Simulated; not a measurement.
# C₄H₃F₇: a spread of methods and bases

Aim: run C₄H₃F₇ under a spread of inputs, and see what each costs and gives.

Computed with an electronic-structure code, Gaussian basis. Level: the settings change from run to run.

### Step 1. The geometry

An earlier PBE0-D4 in a triple-zeta def2 set relaxation fixed the geometry.

14 atoms, charge 0, spin multiplicity 1.

Atoms are counted from 1 here; the program's logs count them from 0.

Bond lengths: F1–C2 1.347 Å, C2–F3 1.356 Å, C2–C4 1.521 Å, C2–H12 1.093 Å, C4–F5 1.368 Å, C4–C6 1.514 Å, C4–H13 1.095 Å, C6–F7 1.369 Å, C6–C8 1.527 Å, C6–H14 1.095 Å, C8–F9 1.333 Å, C8–F10 1.339 Å, C8–F11 1.325 Å. Angles: F1–C2–F3 108.0°, F1–C2–C4 109.1°, F1–C2–H12 108.9°, F3–C2–C4 108.7°, F3–C2–H12 109.2°, C4–C2–H12 112.8°, C2–C4–F5 107.5°, C2–C4–C6 111.2°, C2–C4–H13 108.4°, F5–C4–C6 111.0°, F5–C4–H13 109.2°, C6–C4–H13 109.5°, C4–C6–F7 110.3°, C4–C6–C8 113.8°, C4–C6–H14 108.6°, F7–C6–C8 108.2°, F7–C6–H14 109.0°, C8–C6–H14 106.8° and more.

### Step 2. revPBE0/def2-TZVPD

Set apart from the defaults: density fitting with def2-universal-jkfit.

File in.yaml:

```yaml
crystal:
  periodic: [false, false, false]
  atoms:
    - {symbol: F, position_ang: [0.414736, 1.400960, -2.618389]}
    - {symbol: C, position_ang: [-0.275571, 1.231041, -1.474530]}
    - {symbol: F, position_ang: [-0.153410, 2.362929, -0.738317]}
    - {symbol: C, position_ang: [0.331377, 0.074202, -0.695182]}
    - {symbol: F, position_ang: [0.168033, -1.058839, -1.444763]}
    - {symbol: C, position_ang: [-0.322007, -0.074552, 0.662248]}
    - {symbol: F, position_ang: [-1.666553, -0.289456, 0.522310]}
    - {symbol: C, position_ang: [0.257673, -1.208710, 1.504892]}
    - {symbol: F, position_ang: [-0.272525, -1.183637, 2.727420]}
    - {symbol: F, position_ang: [1.580024, -1.038466, 1.624659]}
    - {symbol: F, position_ang: [0.032898, -2.406309, 0.985220]}
    - {symbol: H, position_ang: [-1.329644, 1.072634, -1.716969]}
    - {symbol: H, position_ang: [1.401461, 0.268204, -0.565697]}
    - {symbol: H, position_ang: [-0.166481, 0.849999, 1.227108]}
basis:
  gaussian: {orbitals: def2-TZVPD, fitting: {mean_field: def2-universal-jkfit}}
hamiltonian: {xc: {name: revPBE0}}
output: {forces: true}
```

Command:

```bash
> dft run in.yaml --threads 5 --pin off --events-out ev --progress --plain --max-ram 66560MiB --backend cuda --devices 0, --max-vram 37GiB
```

The log of the run, shortened:

```text
Functional definition: revPBE0
  name "revPBE0"
  cite "Zhang & Yang, Phys. Rev. Lett. 80, 890 (1998) doi:10.1103/PhysRevLett.80.890"
  cite "Adamo & Barone, J. Chem. Phys. 110, 6158 (1999) doi:10.1063/1.478522"
  cite "Perdew, Burke & Ernzerhof, Phys. Rev. Lett. 77, 3865 (1996) doi:10.1103/PhysRevLett.77.3865"
[...]
893 factors; integrals over basis functions are off by at most 1.6e0 eV
[...]
mean field -23213.69283294 eV, -853.0874768045 hartree, gradient 8.0e-5 eV, S^2 0.000000; 0 other end points of the search recorded, 0 dependent functions left out
[...]
reference -23213.69290347 eV, -853.0874793962 hartree; 45, 45 occupied and 410, 410 virtual orbitals, 893 factors
Total energy: -23213.69290347 eV, -853.0874793962 hartree
Atom 0 at     0.414736     1.400960    -2.618389 Å, force     0.099814     0.045228    -0.218219 eV/Å
Atom 1 at    -0.275571     1.231041    -1.474530 Å, force    -0.149454    -0.033270    -0.027526 eV/Å
Atom 2 at    -0.153410     2.362929    -0.738317 Å, force     0.001005     0.214240     0.095125 eV/Å
Atom 3 at     0.331377     0.074202    -0.695182 Å, force     0.130895     0.049609     0.008372 eV/Å
Atom 4 at     0.168033    -1.058839    -1.444763 Å, force     0.004200    -0.176444    -0.140463 eV/Å
Atom 5 at    -0.322007    -0.074552     0.662248 Å, force     0.036640     0.106310     0.084928 eV/Å
Atom 6 at    -1.666553    -0.289456     0.522310 Å, force    -0.225961    -0.012447     0.001491 eV/Å
Atom 7 at     0.257673    -1.208710     1.504892 Å, force    -0.006011     0.027404    -0.006608 eV/Å
Atom 8 at    -0.272525    -1.183637     2.727420 Å, force    -0.093934    -0.002348     0.239967 eV/Å
Atom 9 at     1.580024    -1.038466     1.624659 Å, force     0.244273     0.016644     0.042467 eV/Å
Atom 10 at     0.032898    -2.406309     0.985220 Å, force    -0.036223    -0.240907    -0.067268 eV/Å
Atom 11 at    -1.329644     1.072634    -1.716969 Å, force    -0.003353     0.013066    -0.013733 eV/Å
Atom 12 at     1.401461     0.268204    -0.565697 Å, force     0.004145    -0.004941    -0.005252 eV/Å
Atom 13 at    -0.166481     0.849999     1.227108 Å, force    -0.006036    -0.002143     0.006718 eV/Å
Dipole moment:     0.031335     0.256877     0.083744 e Å
```

Run time: 14 s. Hardware: 1 × H100 (card shared with other runs) with 5 threads of AMD EPYC 7R13, shared host; peak host memory 0.92 GiB.

Largest force 0.258 eV/Å, dipole 1.31 D.

### Step 3. wPBEh/cc-pVDZ

This run has a grid of angular degree 11.

in.yaml: that of step 2 with these lines changed.

```diff
@@ -18,4 +18,4 @@
 basis:
-  gaussian: {orbitals: def2-TZVPD, fitting: {mean_field: def2-universal-jkfit}}
-hamiltonian: {xc: {name: revPBE0}}
+  gaussian: {orbitals: cc-pVDZ, final_grid: {core_spheres: 5, valence_spheres: 4, degree: 11}}
+hamiltonian: {xc: {name: wPBEh}}
 output: {forces: true}
```

Command:

```bash
> dft run in.yaml --threads 5 --pin off --events-out ev --progress --plain --max-ram 66560MiB --backend cpu
```

The log of the run, shortened:

```text
Functional definition: wPBEh
  name "wPBEh"
  cite "Heyd, Scuseria & Ernzerhof, J. Chem. Phys. 118, 8207 (2003) doi:10.1063/1.1564060"
  cite "Krukau, Vydrov, Izmaylov & Scuseria, J. Chem. Phys. 125, 224106 (2006) doi:10.1063/1.2404663"
  cite "Heyd & Scuseria, J. Chem. Phys. 120, 7274 (2004) doi:10.1063/1.1668634"
  cite "Ernzerhof & Perdew, J. Chem. Phys. 109, 3313 (1998) doi:10.1063/1.476928"
  cite "Perdew, Burke & Ernzerhof, Phys. Rev. Lett. 77, 3865 (1996) doi:10.1103/PhysRevLett.77.3865"
  parent pbe
[...]
1551 factors; integrals over basis functions are off by at most 1.2e-3 eV
120 factors; integrals over basis functions are off by at most 2.0e-7 eV
[...]
mean field -23195.31475883 eV, -852.4120950381 hartree, gradient 1.9e-5 eV, S^2 0.000000; 0 other end points of the search recorded, 0 dependent functions left out
[...]
Atom 4 at     0.168033    -1.058839    -1.444763 Å, force    -0.005743    -0.212126    -0.094219 eV/Å
Atom 5 at    -0.322007    -0.074552     0.662248 Å, force     0.476585    -0.225702     0.111672 eV/Å
Atom 6 at    -1.666553    -0.289456     0.522310 Å, force    -0.320183    -0.072539    -0.045394 eV/Å
Atom 7 at     0.257673    -1.208710     1.504892 Å, force    -0.276507     0.337079    -0.074801 eV/Å
Atom 8 at    -0.272525    -1.183637     2.727420 Å, force    -0.084294    -0.046243     0.169347 eV/Å
Atom 9 at     1.580024    -1.038466     1.624659 Å, force     0.337109     0.040319    -0.030084 eV/Å
Atom 10 at     0.032898    -2.406309     0.985220 Å, force    -0.139080    -0.301660    -0.218211 eV/Å
Atom 11 at    -1.329644     1.072634    -1.716969 Å, force    -0.303862    -0.206353     0.080847 eV/Å
Atom 12 at     1.401461     0.268204    -0.565697 Å, force     0.335267     0.138326     0.052366 eV/Å
Atom 13 at    -0.166481     0.849999     1.227108 Å, force    -0.044908     0.303976     0.058510 eV/Å
Dipole moment:     0.030371     0.241792     0.080247 e Å
```

Wall time 4.1 s (5 threads of AMD EPYC 7R13, shared host); peak memory 0.92 GiB.

Largest force 0.539 eV/Å, dipole 1.23 D.

### Step 4. PBE-QIDH/ANO-RCC-VTZP

This run has multiplicity 3, atoms shaken by 0.03 Å, high accuracy, the search for lower states set to off.

File in.yaml:

```yaml
crystal:
  periodic: [false, false, false]
  atoms:
    - {symbol: F, position_ang: [0.434365, 1.427603, -2.571809]}
    - {symbol: C, position_ang: [-0.248967, 1.195236, -1.519574]}
    - {symbol: F, position_ang: [-0.155497, 2.368985, -0.761465]}
    - {symbol: C, position_ang: [0.272622, 0.048179, -0.711114]}
    - {symbol: F, position_ang: [0.204970, -1.064921, -1.451729]}
    - {symbol: C, position_ang: [-0.253072, -0.083563, 0.727256]}
    - {symbol: F, position_ang: [-1.688163, -0.346255, 0.502855]}
    - {symbol: C, position_ang: [0.273782, -1.226402, 1.498537]}
    - {symbol: F, position_ang: [-0.307648, -1.176722, 2.696294]}
    - {symbol: F, position_ang: [1.569993, -1.035175, 1.614971]}
    - {symbol: F, position_ang: [-0.037834, -2.390429, 1.022193]}
    - {symbol: H, position_ang: [-1.320199, 1.148834, -1.707477]}
    - {symbol: H, position_ang: [1.427677, 0.246262, -0.546943]}
    - {symbol: H, position_ang: [-0.157065, 0.839256, 1.266877]}
basis:
  gaussian: {orbitals: ANO-RCC-VTZP}
magnetization: {spin_polarized: true, initial_magnetization: 2}
hamiltonian: {xc: {name: PBE-QIDH}}
accuracy: high
scf: {lower_state_search: off}
```

Command:

```bash
> dft run in.yaml --threads 5 --pin off --events-out ev --progress --plain --max-ram 66560MiB --backend cuda --devices 0, --max-vram 37GiB
```

The log of the run, shortened:

```text
Functional definition: PBE-QIDH
  name "PBE-QIDH"
  cite "Brémond, Sancho-García, Pérez-Jiménez & Adamo, J. Chem. Phys. 141, 031101 (2014) doi:10.1063/1.4890314"
  cite "Perdew, Burke & Ernzerhof, Phys. Rev. Lett. 77, 3865 (1996) doi:10.1103/PhysRevLett.77.3865"
[...]
7365 factors; integrals over basis functions are off by at most 3.0e-9 eV
[...]
mean field -23185.13254503 eV, -852.0379055824 hartree, gradient 1.6e-8 eV, S^2 2.012458; 0 other end points of the search recorded, 0 dependent functions left out
11 core orbitals not correlated: weight in the atoms' cores, before any rotation towards them, 1.000 or more for the frozen orbitals, at most 0.000 for the correlated occupied ones
reference -23185.13254762 eV, -852.0379056778 hartree; 35, 33 occupied and 326, 328 virtual orbitals, 7365 factors
second order -71.69086879 eV of doubles, -0.00000000 eV of singles
Total energy: -23209.02950388 eV, -852.9161026225 hartree
Relativity: scalar
Checks for a lower state left out: stability, starts, cluster_reference, orbital_swaps, neighbouring_geometries, increment
```

It took 84 s on 1 × H100 (card shared with other runs) with 5 threads of AMD EPYC 7R13, shared host; peak host memory 5.4 GiB.

⟨S²⟩ 2.012.

### Step 5. r2SCAN0/6-31G*

Options: a grid of angular degree 23, D3(BJ) with three-body dispersion.

File in.yaml:

```yaml
crystal:
  periodic: [false, false, false]
  atoms:
    - {symbol: F, position_ang: [0.414736, 1.400960, -2.618389]}
    - {symbol: C, position_ang: [-0.275571, 1.231041, -1.474530]}
    - {symbol: F, position_ang: [-0.153410, 2.362929, -0.738317]}
    - {symbol: C, position_ang: [0.331377, 0.074202, -0.695182]}
    - {symbol: F, position_ang: [0.168033, -1.058839, -1.444763]}
    - {symbol: C, position_ang: [-0.322007, -0.074552, 0.662248]}
    - {symbol: F, position_ang: [-1.666553, -0.289456, 0.522310]}
    - {symbol: C, position_ang: [0.257673, -1.208710, 1.504892]}
    - {symbol: F, position_ang: [-0.272525, -1.183637, 2.727420]}
    - {symbol: F, position_ang: [1.580024, -1.038466, 1.624659]}
    - {symbol: F, position_ang: [0.032898, -2.406309, 0.985220]}
    - {symbol: H, position_ang: [-1.329644, 1.072634, -1.716969]}
    - {symbol: H, position_ang: [1.401461, 0.268204, -0.565697]}
    - {symbol: H, position_ang: [-0.166481, 0.849999, 1.227108]}
basis:
  gaussian: {orbitals: "6-31G*", final_grid: {core_spheres: 8, valence_spheres: 7, degree: 23}}
hamiltonian: {xc: {name: r2SCAN0}, dispersion: d3bjatm}
output: {forces: true}
```

Command:

```bash
> dft run in.yaml --threads 5 --pin off --events-out ev --progress --plain --max-ram 66560MiB --backend cpu
```

The log of the run, shortened:

```text
Functional definition: r2SCAN0
  name "r2SCAN0"
  cite "Bursch, Neugebauer, Ehlert & Grimme, J. Chem. Phys. 156, 134105 (2022) doi:10.1063/5.0086040"
  cite "Furness, Kaplan, Ning, Perdew & Sun, J. Phys. Chem. Lett. 11, 8208 (2020) doi:10.1021/acs.jpclett.0c02405"
  cite "Furness, Kaplan, Ning, Perdew & Sun, J. Phys. Chem. Lett. 11, 9248 (2020) doi:10.1021/acs.jpclett.0c03077"
  parent r2scan
[...]
1556 factors; integrals over basis functions are off by at most 1.3e-3 eV
[...]
mean field -23201.41932803 eV, -852.6364338181 hartree, gradient 6.3e-5 eV, S^2 0.000000; 0 other end points of the search recorded, 0 dependent functions left out
[...]
reference -23201.41933054 eV, -852.6364339104 hartree; 45, 45 occupied and 126, 126 virtual orbitals, 1556 factors
Total energy: -23201.51190044 eV, -852.6398357917 hartree
[...]
Atom 4 at     0.168033    -1.058839    -1.444763 Å, force    -0.079903     0.016930     0.093109 eV/Å
Atom 5 at    -0.322007    -0.074552     0.662248 Å, force     0.265434    -0.002639     0.166315 eV/Å
Atom 6 at    -1.666553    -0.289456     0.522310 Å, force     0.063346    -0.071729    -0.063964 eV/Å
Atom 7 at     0.257673    -1.208710     1.504892 Å, force    -0.115512     0.077786    -0.053068 eV/Å
Atom 8 at    -0.272525    -1.183637     2.727420 Å, force    -0.007275     0.023337    -0.068187 eV/Å
Atom 9 at     1.580024    -1.038466     1.624659 Å, force    -0.060094     0.030020    -0.066951 eV/Å
Atom 10 at     0.032898    -2.406309     0.985220 Å, force    -0.023718     0.083262    -0.087915 eV/Å
Atom 11 at    -1.329644     1.072634    -1.716969 Å, force     0.144476    -0.023554     0.061847 eV/Å
Atom 12 at     1.401461     0.268204    -0.565697 Å, force    -0.102912     0.003111    -0.011438 eV/Å
Atom 13 at    -0.166481     0.849999     1.227108 Å, force    -0.016467    -0.069649    -0.068403 eV/Å
Dipole moment:     0.035741     0.246979     0.083261 e Å
```

It took 4.2 s on 5 threads of AMD EPYC 7R13, shared host; peak memory 0.92 GiB.

Largest force 0.313 eV/Å, dipole 1.26 D.

### Step 6. wB97X-V/aug-cc-pVDZ

This run has atoms shaken by 0.03 Å, high accuracy.

File in.yaml:

```yaml
crystal:
  periodic: [false, false, false]
  atoms:
    - {symbol: F, position_ang: [0.421330, 1.402387, -2.623195]}
    - {symbol: C, position_ang: [-0.260809, 1.246551, -1.464596]}
    - {symbol: F, position_ang: [-0.123953, 2.379491, -0.735680]}
    - {symbol: C, position_ang: [0.340116, 0.093377, -0.717723]}
    - {symbol: F, position_ang: [0.200143, -0.990409, -1.489427]}
    - {symbol: C, position_ang: [-0.340839, -0.011306, 0.662003]}
    - {symbol: F, position_ang: [-1.692516, -0.331577, 0.514282]}
    - {symbol: C, position_ang: [0.331479, -1.226129, 1.478491]}
    - {symbol: F, position_ang: [-0.298644, -1.208318, 2.731233]}
    - {symbol: F, position_ang: [1.561777, -0.998538, 1.619507]}
    - {symbol: F, position_ang: [0.063133, -2.408841, 0.968458]}
    - {symbol: H, position_ang: [-1.344529, 1.088220, -1.659965]}
    - {symbol: H, position_ang: [1.408839, 0.290595, -0.565674]}
    - {symbol: H, position_ang: [-0.180484, 0.854628, 1.203839]}
basis:
  gaussian: {orbitals: aug-cc-pVDZ}
hamiltonian: {xc: {name: wB97X-V}}
accuracy: high
```

Command:

```bash
> dft run in.yaml --threads 5 --pin off --events-out ev --progress --plain --max-ram 66560MiB --backend cuda --devices 0, --max-vram 37GiB
```

The log of the run, shortened:

```text
Functional definition: wB97X-V
  name "wB97X-V"
  cite "Mardirossian & Head-Gordon, Phys. Chem. Chem. Phys. 16, 9904 (2014) doi:10.1039/C3CP54374A"
  cite "Becke, J. Chem. Phys. 107, 8554 (1997) doi:10.1063/1.475007"
  cite "Vydrov & Van Voorhis, J. Chem. Phys. 133, 244103 (2010) doi:10.1063/1.3521275"
[...]
      + integral(e_c_pw_opposite_spin*poly(b97_u_opposite, cos0, cos1)) + vv10(b, c)
5723 factors; integrals over basis functions are off by at most 9.4e-9 eV
798 factors; integrals over basis functions are off by at most 2.4e-9 eV
[...]
mean field -23210.40995563 eV, -852.9668332886 hartree, gradient 2.3e-8 eV, S^2 0.000000; 0 other end points of the search recorded, 0 dependent functions left out
reference -23210.40995520 eV, -852.9668332726 hartree; 45, 45 occupied and 235, 235 virtual orbitals, 5723 factors
Total energy: -23210.40995520 eV, -852.9668332726 hartree
```

Wall time 24 s (1 × H100 (card shared with other runs) with 5 threads of AMD EPYC 7R13, shared host); peak host memory 1.6 GiB.

### Step 7. PBE-QIDH/def2-mTZVPP

This run has charge -1, multiplicity 2.

File in.yaml:

```yaml
crystal:
  periodic: [false, false, false]
  atoms:
    - {symbol: F, position_ang: [0.414736, 1.400960, -2.618389]}
    - {symbol: C, position_ang: [-0.275571, 1.231041, -1.474530]}
    - {symbol: F, position_ang: [-0.153410, 2.362929, -0.738317]}
    - {symbol: C, position_ang: [0.331377, 0.074202, -0.695182]}
    - {symbol: F, position_ang: [0.168033, -1.058839, -1.444763]}
    - {symbol: C, position_ang: [-0.322007, -0.074552, 0.662248]}
    - {symbol: F, position_ang: [-1.666553, -0.289456, 0.522310]}
    - {symbol: C, position_ang: [0.257673, -1.208710, 1.504892]}
    - {symbol: F, position_ang: [-0.272525, -1.183637, 2.727420]}
    - {symbol: F, position_ang: [1.580024, -1.038466, 1.624659]}
    - {symbol: F, position_ang: [0.032898, -2.406309, 0.985220]}
    - {symbol: H, position_ang: [-1.329644, 1.072634, -1.716969]}
    - {symbol: H, position_ang: [1.401461, 0.268204, -0.565697]}
    - {symbol: H, position_ang: [-0.166481, 0.849999, 1.227108]}
basis:
  gaussian: {orbitals: def2-mTZVPP}
total_charge: -1
magnetization: {spin_polarized: true, initial_magnetization: 1}
hamiltonian: {xc: {name: PBE-QIDH}}
output: {forces: true}
```

Command:

```bash
> dft run in.yaml --threads 5 --pin off --events-out ev --progress --plain --max-ram 66560MiB --backend cpu
```

The log of the run, shortened:

```text
Functional definition: PBE-QIDH
  name "PBE-QIDH"
  cite "Brémond, Sancho-García, Pérez-Jiménez & Adamo, J. Chem. Phys. 141, 031101 (2014) doi:10.1063/1.4890314"
  cite "Perdew, Burke & Ernzerhof, Phys. Rev. Lett. 77, 3865 (1996) doi:10.1103/PhysRevLett.77.3865"
[...]
2302 factors; integrals over basis functions are off by at most 1.3e-3 eV
[...]
mean field -23171.16815948 eV, -851.5247238789 hartree, gradient 4.7e-6 eV, S^2 0.752693; 4 other end points of the search recorded, 0 dependent functions left out
11 core orbitals not correlated: weight in the atoms' cores, before any rotation towards them, 1.000 or more for the frozen orbitals, at most 0.000 for the correlated occupied ones
reference -23171.16817016 eV, -851.5247242715 hartree; 35, 34 occupied and 213, 214 virtual orbitals, 2302 factors
second order -63.05297837 eV of doubles, -0.00000000 eV of singles
[...]
Atom 4 at     0.168033    -1.058839    -1.444763 Å, force    -0.007876    -2.626825    -2.491031 eV/Å
Atom 5 at    -0.322007    -0.074552     0.662248 Å, force     4.358886     0.264619    -0.862993 eV/Å
Atom 6 at    -1.666553    -0.289456     0.522310 Å, force    -4.116502    -0.401192     0.036575 eV/Å
Atom 7 at     0.257673    -1.208710     1.504892 Å, force    -0.851311     2.242442    -1.663019 eV/Å
Atom 8 at    -0.272525    -1.183637     2.727420 Å, force     0.161261    -0.193070     0.559825 eV/Å
Atom 9 at     1.580024    -1.038466     1.624659 Å, force     0.886448    -0.577825     0.469576 eV/Å
Atom 10 at     0.032898    -2.406309     0.985220 Å, force     0.283615    -0.831049     0.146937 eV/Å
Atom 11 at    -1.329644     1.072634    -1.716969 Å, force     0.269795     0.267684    -0.007588 eV/Å
Atom 12 at     1.401461     0.268204    -0.565697 Å, force     0.619404    -0.681552    -0.611241 eV/Å
Atom 13 at    -0.166481     0.849999     1.227108 Å, force    -1.071584     0.456663     0.597818 eV/Å
Dipole moment:     0.153409     0.232779     0.110209 e Å
```

It took 2 min on 5 threads of AMD EPYC 7R13, shared host; peak memory 1.8 GiB.

Largest force 4.451 eV/Å, ⟨S²⟩ 0.753.

### Step 8. r2SCAN50/6-31G

Set apart from the defaults: D3(BJ) with three-body dispersion, the search for lower states set to light.

in.yaml: that of step 7 with these lines changed.

```diff
@@ -18,6 +18,4 @@
 basis:
-  gaussian: {orbitals: def2-mTZVPP}
-total_charge: -1
-magnetization: {spin_polarized: true, initial_magnetization: 1}
-hamiltonian: {xc: {name: PBE-QIDH}}
-output: {forces: true}
+  gaussian: {orbitals: 6-31G}
+hamiltonian: {xc: {name: r2SCAN50}, dispersion: d3bjatm}
+scf: {lower_state_search: light}
```

Same command.

The log of the run, shortened:

```text
Functional definition: r2SCAN50
  name "r2SCAN50"
  cite "Bursch, Neugebauer, Ehlert & Grimme, J. Chem. Phys. 156, 134105 (2022) doi:10.1063/5.0086040"
  cite "Furness, Kaplan, Ning, Perdew & Sun, J. Phys. Chem. Lett. 11, 8208 (2020) doi:10.1021/acs.jpclett.0c02405"
  cite "Furness, Kaplan, Ning, Perdew & Sun, J. Phys. Chem. Lett. 11, 9248 (2020) doi:10.1021/acs.jpclett.0c03077"
  parent r2scan
[...]
1129 factors; integrals over basis functions are off by at most 1.6e-4 eV
[...]
mean field -23192.42227402 eV, -852.3057981819 hartree, gradient 4.9e-5 eV, S^2 0.000000; 0 other end points of the search recorded, 0 dependent functions left out
reference -23192.42227677 eV, -852.3057982830 hartree; 45, 45 occupied and 60, 60 virtual orbitals, 1129 factors
Total energy: -23192.52355490 eV, -852.3095201854 hartree
```

Run time: 3.4 s. Hardware: 5 threads of AMD EPYC 7R13, shared host; peak memory 0.92 GiB.

(Continued in part 2 of 2.)
